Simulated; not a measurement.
# C3H10BN: one molecule under many settings

Aim: run C3H10BN under a spread of inputs, and see what each costs and gives.

The runs use an electronic-structure code, Gaussian basis; the settings change from run to run.

### Step 1. The molecule

An earlier PBE0-D4 in a triple-zeta def2 set relaxation fixed the geometry.

15 atoms, charge 0, spin multiplicity 1.

Atoms are counted from 1 here; the program's logs count them from 0.

Bond lengths: B1–N2 1.386 Å, B1–H6 1.194 Å, B1–H7 1.198 Å, N2–C3 1.447 Å, N2–C4 1.455 Å, C3–H8 1.096 Å, C3–H9 1.088 Å, C3–H10 1.096 Å, C4–C5 1.510 Å, C4–H11 1.099 Å, C4–H12 1.099 Å, C5–H13 1.092 Å, C5–H14 1.091 Å, C5–H15 1.091 Å. Angles: N2–B1–H6 120.9°, N2–B1–H7 118.0°, H6–B1–H7 121.1°, B1–N2–C3 122.0°, B1–N2–C4 126.5°, C3–N2–C4 111.5°, N2–C3–H8 110.8°, N2–C3–H9 109.9°, N2–C3–H10 110.8°, H8–C3–H9 108.8°, H8–C3–H10 107.5°, H9–C3–H10 108.8°, N2–C4–C5 115.7°, N2–C4–H11 108.0°, N2–C4–H12 108.0°, C5–C4–H11 109.5°, C5–C4–H12 109.4°, H11–C4–H12 105.7° and more.

### Step 2. rPW86-PBE/x2c-TZVPPall

Set apart from the defaults: D3(BJ) with three-body dispersion, high accuracy.

in.yaml reads:

```yaml
crystal:
  periodic: [false, false, false]
  atoms:
    - {symbol: B, position_ang: [0.042819, -0.216513, 1.634720]}
    - {symbol: N, position_ang: [0.324847, -0.401819, 0.290684]}
    - {symbol: C, position_ang: [1.258705, -1.409044, -0.165291]}
    - {symbol: C, position_ang: [-0.241112, 0.342989, -0.823162]}
    - {symbol: C, position_ang: [-1.224090, 1.427390, -0.453113]}
    - {symbol: H, position_ang: [-0.730996, 0.619999, 1.989927]}
    - {symbol: H, position_ang: [0.599854, -0.920353, 2.428166]}
    - {symbol: H, position_ang: [2.086154, -0.951255, -0.719853]}
    - {symbol: H, position_ang: [1.664220, -1.950809, 0.686808]}
    - {symbol: H, position_ang: [0.766108, -2.122532, -0.836173]}
    - {symbol: H, position_ang: [-0.724615, -0.373738, -1.501138]}
    - {symbol: H, position_ang: [0.588299, 0.780823, -1.395365]}
    - {symbol: H, position_ang: [-1.575637, 1.914444, -1.365326]}
    - {symbol: H, position_ang: [-0.766427, 2.185544, 0.184337]}
    - {symbol: H, position_ang: [-2.090027, 1.024172, 0.074180]}
basis:
  gaussian: {orbitals: x2c-TZVPPall}
hamiltonian: {xc: {name: rPW86-PBE}, dispersion: d3bjatm}
accuracy: high
output: {forces: true}
```

The run is started by

```bash
dft run in.yaml --threads 4 --pin off --events-out ev --progress --plain --max-ram 10444MiB
```

Log, shortened:

```text
Functional definition: rPW86-PBE
  name "rPW86-PBE"
  cite "Murray, Lee & Langreth, J. Chem. Theory Comput. 5, 2754 (2009) doi:10.1021/ct900365q"
  cite "Perdew, Burke & Ernzerhof, Phys. Rev. Lett. 77, 3865 (1996) doi:10.1103/PhysRevLett.77.3865"
  parent pbe
[...]
5424 factors; integrals over basis functions are off by at most 2.0e-8 eV
[...]
mean field -5458.19553307 eV, -200.5849861425 hartree, gradient 6.3e-8 eV, S^2 0.000000; 0 other end points of the search recorded, 0 dependent functions left out
[...]
reference -5458.19554923 eV, -200.5849867362 hartree; 20, 20 occupied and 275, 275 virtual orbitals, 5424 factors
Total energy: -5458.49175182 eV, -200.5958719808 hartree
Relativity: scalar
Atom 0 at     0.042819    -0.216513     1.634720 Å, force    -0.090331     0.064507     0.447396 eV/Å
Atom 1 at     0.324847    -0.401819     0.290684 Å, force    -0.034371     0.014703     0.215062 eV/Å
Atom 2 at     1.258705    -1.409044    -0.165291 Å, force     0.300018    -0.328894    -0.105601 eV/Å
Atom 3 at    -0.241112     0.342989    -0.823162 Å, force    -0.062800     0.104337    -0.348681 eV/Å
Atom 4 at    -1.224090     1.427390    -0.453113 Å, force    -0.165766     0.187431     0.007802 eV/Å
Atom 5 at    -0.730996     0.619999     1.989927 Å, force     0.025795    -0.031082     0.006463 eV/Å
Atom 6 at     0.599854    -0.920353     2.428166 Å, force    -0.019012     0.020048    -0.009698 eV/Å
Atom 7 at     2.086154    -0.951255    -0.719853 Å, force     0.090037     0.031777    -0.066156 eV/Å
Atom 8 at     1.664220    -1.950809     0.686808 Å, force     0.047242    -0.059349     0.064055 eV/Å
Atom 9 at     0.766108    -2.122532    -0.836173 Å, force    -0.035218    -0.079573    -0.077020 eV/Å
Atom 10 at    -0.724615    -0.373738    -1.501138 Å, force    -0.038662    -0.072431    -0.087290 eV/Å
Atom 11 at     0.588299     0.780823    -1.395365 Å, force     0.084304     0.036876    -0.076850 eV/Å
Atom 12 at    -1.575637     1.914444    -1.365326 Å, force    -0.044304     0.057532    -0.077727 eV/Å
Atom 13 at    -0.766427     2.185544     0.184337 Å, force     0.026871     0.075988     0.058550 eV/Å
Atom 14 at    -2.090027     1.024172     0.074180 Å, force    -0.083804    -0.021868     0.049695 eV/Å
Dipole moment:     0.061182    -0.027388    -0.426791 e Å
```

Run time: 31 s. Hardware: 4 threads of Arm Neoverse V2, shared host; peak memory 2.8 GiB.

Largest force 0.461 eV/Å, dipole 2.08 D.

### Step 3. wB97X-V/cc-pVTZ

in.yaml: that of step 2 with these lines changed.

```diff
@@ -19,5 +19,3 @@
 basis:
-  gaussian: {orbitals: x2c-TZVPPall}
-hamiltonian: {xc: {name: rPW86-PBE}, dispersion: d3bjatm}
-accuracy: high
-output: {forces: true}
+  gaussian: {orbitals: cc-pVTZ}
+hamiltonian: {xc: {name: wB97X-V}}
```

Launched as before.

Log, shortened:

```text
Functional definition: wB97X-V
  name "wB97X-V"
  cite "Mardirossian & Head-Gordon, Phys. Chem. Chem. Phys. 16, 9904 (2014) doi:10.1039/C3CP54374A"
  cite "Becke, J. Chem. Phys. 107, 8554 (1997) doi:10.1063/1.475007"
  cite "Vydrov & Van Voorhis, J. Chem. Phys. 133, 244103 (2010) doi:10.1063/1.3521275"
[...]
      + integral(e_c_pw_opposite_spin*poly(b97_u_opposite, cos0, cos1)) + vv10(b, c)
1479 factors; their error is unknown
393 factors; integrals over basis functions are off by at most 1.1e-5 eV
[...]
mean field -5441.54796425 eV, -199.9731992725 hartree, gradient 2.4e-5 eV, S^2 0.000000; 0 other end points of the search recorded, 0 dependent functions left out
reference -5441.54796203 eV, -199.9731991909 hartree; 20, 20 occupied and 270, 270 virtual orbitals, 1479 factors
Total energy: -5441.54796203 eV, -199.9731991909 hartree
```

Run time: 7 s. Hardware: 4 threads of Arm Neoverse V2, shared host; peak memory 0.77 GiB.

### Step 4. r2SCAN50/def2-TZVPP

Options: coordinates scaled by 1.25, relativity set to scalar, high accuracy.

in.yaml reads:

```yaml
crystal:
  periodic: [false, false, false]
  atoms:
    - {symbol: B, position_ang: [0.053524, -0.270641, 2.043400]}
    - {symbol: N, position_ang: [0.406058, -0.502273, 0.363355]}
    - {symbol: C, position_ang: [1.573381, -1.761305, -0.206614]}
    - {symbol: C, position_ang: [-0.301390, 0.428736, -1.028952]}
    - {symbol: C, position_ang: [-1.530113, 1.784238, -0.566392]}
    - {symbol: H, position_ang: [-0.913745, 0.774998, 2.487409]}
    - {symbol: H, position_ang: [0.749817, -1.150441, 3.035208]}
    - {symbol: H, position_ang: [2.607693, -1.189068, -0.899816]}
    - {symbol: H, position_ang: [2.080275, -2.438511, 0.858510]}
    - {symbol: H, position_ang: [0.957635, -2.653164, -1.045216]}
    - {symbol: H, position_ang: [-0.905768, -0.467172, -1.876423]}
    - {symbol: H, position_ang: [0.735373, 0.976028, -1.744206]}
    - {symbol: H, position_ang: [-1.969547, 2.393055, -1.706658]}
    - {symbol: H, position_ang: [-0.958034, 2.731930, 0.230421]}
    - {symbol: H, position_ang: [-2.612534, 1.280216, 0.092725]}
basis:
  gaussian: {orbitals: def2-TZVPP}
hamiltonian: {xc: {name: r2SCAN50}, pseudopotentials: {relativity: scalar}}
accuracy: high
```

Launched as before.

Log, shortened:

```text
Functional definition: r2SCAN50
  name "r2SCAN50"
  cite "Bursch, Neugebauer, Ehlert & Grimme, J. Chem. Phys. 156, 134105 (2022) doi:10.1063/5.0086040"
  cite "Furness, Kaplan, Ning, Perdew & Sun, J. Phys. Chem. Lett. 11, 8208 (2020) doi:10.1021/acs.jpclett.0c02405"
  cite "Furness, Kaplan, Ning, Perdew & Sun, J. Phys. Chem. Lett. 11, 9248 (2020) doi:10.1021/acs.jpclett.0c03077"
  parent r2scan
[...]
5441 factors; integrals over basis functions are off by at most 2.3e-8 eV
[...]
mean field -5426.09193961 eV, -199.4052008433 hartree, gradient 1.8e-8 eV, S^2 0.000000; 0 other end points of the search recorded, 0 dependent functions left out
reference -5426.09194035 eV, -199.4052008708 hartree; 20, 20 occupied and 275, 275 virtual orbitals, 5441 factors
Total energy: -5426.09194035 eV, -199.4052008708 hartree
Relativity: scalar
```

It took 25 s on 4 threads of Arm Neoverse V2, shared host; peak memory 2.7 GiB.

### Step 5. B3LYP/def2-SVP

Options: atoms shaken by 0.08 Å, D4 dispersion.

in.yaml reads:

```yaml
crystal:
  periodic: [false, false, false]
  atoms:
    - {symbol: B, position_ang: [0.148409, -0.156851, 1.580338]}
    - {symbol: N, position_ang: [0.346028, -0.433711, 0.330326]}
    - {symbol: C, position_ang: [1.312539, -1.352953, -0.150225]}
    - {symbol: C, position_ang: [-0.301026, 0.243981, -0.840781]}
    - {symbol: C, position_ang: [-1.150389, 1.338981, -0.446989]}
    - {symbol: H, position_ang: [-0.710976, 0.629475, 2.076917]}
    - {symbol: H, position_ang: [0.567165, -0.832504, 2.359364]}
    - {symbol: H, position_ang: [2.149879, -0.898094, -0.618242]}
    - {symbol: H, position_ang: [1.737535, -2.022972, 0.844785]}
    - {symbol: H, position_ang: [0.636575, -2.034168, -0.875417]}
    - {symbol: H, position_ang: [-0.777735, -0.372004, -1.474542]}
    - {symbol: H, position_ang: [0.645558, 0.830044, -1.412888]}
    - {symbol: H, position_ang: [-1.693467, 1.691985, -1.407571]}
    - {symbol: H, position_ang: [-0.603430, 2.098176, 0.213756]}
    - {symbol: H, position_ang: [-2.090918, 0.899823, -0.003586]}
basis:
  gaussian: {orbitals: def2-SVP}
hamiltonian: {xc: {name: B3LYP}, dispersion: d4}
output: {forces: true}
```

Launched as before.

Log, shortened:

```text
Functional definition: B3LYP
  name "B3LYP"
  cite "Stephens, Devlin, Chabalowski & Frisch, J. Phys. Chem. 98, 11623 (1994) doi:10.1021/j100096a001"
  cite "Becke, Phys. Rev. A 38, 3098 (1988) doi:10.1103/PhysRevA.38.3098"
  cite "Lee, Yang & Parr, Phys. Rev. B 37, 785 (1988) doi:10.1103/PhysRevB.37.785"
  cite "Vosko, Wilk & Nusair, Can. J. Phys. 58, 1200 (1980) doi:10.1139/p80-159"
[...]
1244 factors; integrals over basis functions are off by at most 1.1e-3 eV
[...]
mean field -5435.22662417 eV, -199.7408943093 hartree, gradient 1.3e-5 eV, S^2 0.000000; 0 other end points of the search recorded, 0 dependent functions left out
[...]
reference -5435.22687578 eV, -199.7409035559 hartree; 20, 20 occupied and 100, 100 virtual orbitals, 1244 factors
Total energy: -5435.67119918 eV, -199.7572321397 hartree
[...]
Atom 5 at    -0.710976     0.629475     2.076917 Å, force     0.825931    -0.385321    -0.888080 eV/Å
Atom 6 at     0.567165    -0.832504     2.359364 Å, force     1.623451    -1.500972     1.900322 eV/Å
Atom 7 at     2.149879    -0.898094    -0.618242 Å, force     1.011308     0.549902    -0.940678 eV/Å
Atom 8 at     1.737535    -2.022972     0.844785 Å, force    -1.130217     1.626370    -2.972813 eV/Å
Atom 9 at     0.636575    -2.034168    -0.875417 Å, force     2.296083     0.740422     1.099842 eV/Å
Atom 10 at    -0.777735    -0.372004    -1.474542 Å, force    -1.564738    -3.044216    -2.554155 eV/Å
Atom 11 at     0.645558     0.830044    -1.412888 Å, force    -2.103407    -1.919224     0.770617 eV/Å
Atom 12 at    -1.693467     1.691985    -1.407571 Å, force     1.378166     0.525430     1.121744 eV/Å
Atom 13 at    -0.603430     2.098176     0.213756 Å, force    -1.219137    -0.646053    -1.027849 eV/Å
Atom 14 at    -2.090918     0.899823    -0.003586 Å, force     0.818858     0.567772     0.758896 eV/Å
Dipole moment:     0.055011    -0.033745    -0.482355 e Å
```

It took 1.4 s on 4 threads of Arm Neoverse V2, shared host.

Largest force 7.631 eV/Å, dipole 2.34 D.

### Step 6. B2GP-PLYP/cc-pVDZ

Options: multiplicity 3, density fitting with cc-pVTZ-jkfit.

in.yaml reads:

```yaml
crystal:
  periodic: [false, false, false]
  atoms:
    - {symbol: B, position_ang: [0.042819, -0.216513, 1.634720]}
    - {symbol: N, position_ang: [0.324847, -0.401819, 0.290684]}
    - {symbol: C, position_ang: [1.258705, -1.409044, -0.165291]}
    - {symbol: C, position_ang: [-0.241112, 0.342989, -0.823162]}
    - {symbol: C, position_ang: [-1.224090, 1.427390, -0.453113]}
    - {symbol: H, position_ang: [-0.730996, 0.619999, 1.989927]}
    - {symbol: H, position_ang: [0.599854, -0.920353, 2.428166]}
    - {symbol: H, position_ang: [2.086154, -0.951255, -0.719853]}
    - {symbol: H, position_ang: [1.664220, -1.950809, 0.686808]}
    - {symbol: H, position_ang: [0.766108, -2.122532, -0.836173]}
    - {symbol: H, position_ang: [-0.724615, -0.373738, -1.501138]}
    - {symbol: H, position_ang: [0.588299, 0.780823, -1.395365]}
    - {symbol: H, position_ang: [-1.575637, 1.914444, -1.365326]}
    - {symbol: H, position_ang: [-0.766427, 2.185544, 0.184337]}
    - {symbol: H, position_ang: [-2.090027, 1.024172, 0.074180]}
basis:
  gaussian: {orbitals: cc-pVDZ, fitting: {mean_field: cc-pVTZ-jkfit}}
magnetization: {spin_polarized: true, initial_magnetization: 2}
hamiltonian: {xc: {name: B2GP-PLYP}}
output: {forces: true}
```

Same command.

Log, shortened:

```text
Functional definition: B2GP-PLYP
  name "B2GP-PLYP"
  cite "Karton, Tarnopolsky, Lamère, Schatz & Martin, J. Phys. Chem. A 112, 12868 (2008) doi:10.1021/jp801805p"
  cite "Becke, Phys. Rev. A 38, 3098 (1988) doi:10.1103/PhysRevA.38.3098"
  cite "Lee, Yang & Parr, Phys. Rev. B 37, 785 (1988) doi:10.1103/PhysRevB.37.785"
[...]
695 factors; integrals over basis functions are off by at most 3.3e-2 eV
[...]
mean field -5420.44091493 eV, -199.1975295168 hartree, gradient 6.3e-6 eV, S^2 2.014207; 0 other end points of the search recorded, 0 dependent functions left out
5 core orbitals not correlated: weight in the atoms' cores, before any rotation towards them, 1.000 or more for the frozen orbitals, at most 0.000 for the correlated occupied ones
reference -5420.44105049 eV, -199.1975344985 hartree; 16, 14 occupied and 99, 101 virtual orbitals, 695 factors
[...]
Atom 5 at    -0.730996     0.619999     1.989927 Å, force    -0.041918     0.062355    -0.159211 eV/Å
Atom 6 at     0.599854    -0.920353     2.428166 Å, force     0.125819    -0.130311    -0.098220 eV/Å
Atom 7 at     2.086154    -0.951255    -0.719853 Å, force     0.072791     0.245922    -0.151514 eV/Å
Atom 8 at     1.664220    -1.950809     0.686808 Å, force    -0.008171    -0.010003     0.199065 eV/Å
Atom 9 at     0.766108    -2.122532    -0.836173 Å, force    -0.236708    -0.028091    -0.180250 eV/Å
Atom 10 at    -0.724615    -0.373738    -1.501138 Å, force     0.012000    -0.335527    -0.115789 eV/Å
Atom 11 at     0.588299     0.780823    -1.395365 Å, force     0.333810    -0.050422    -0.092545 eV/Å
Atom 12 at    -1.575637     1.914444    -1.365326 Å, force    -0.029065     0.058517    -0.260911 eV/Å
Atom 13 at    -0.766427     2.185544     0.184337 Å, force     0.092891     0.082530     0.105574 eV/Å
Atom 14 at    -2.090027     1.024172     0.074180 Å, force    -0.102441    -0.091154     0.089863 eV/Å
Dipole moment:     0.237477    -0.139172    -1.294154 e Å
```

Run time: 6 s. Hardware: 4 threads of Arm Neoverse V2, shared host.

Largest force 8.812 eV/Å, dipole 6.36 D, ⟨S²⟩ 2.014.

[end of part 1 of 2]
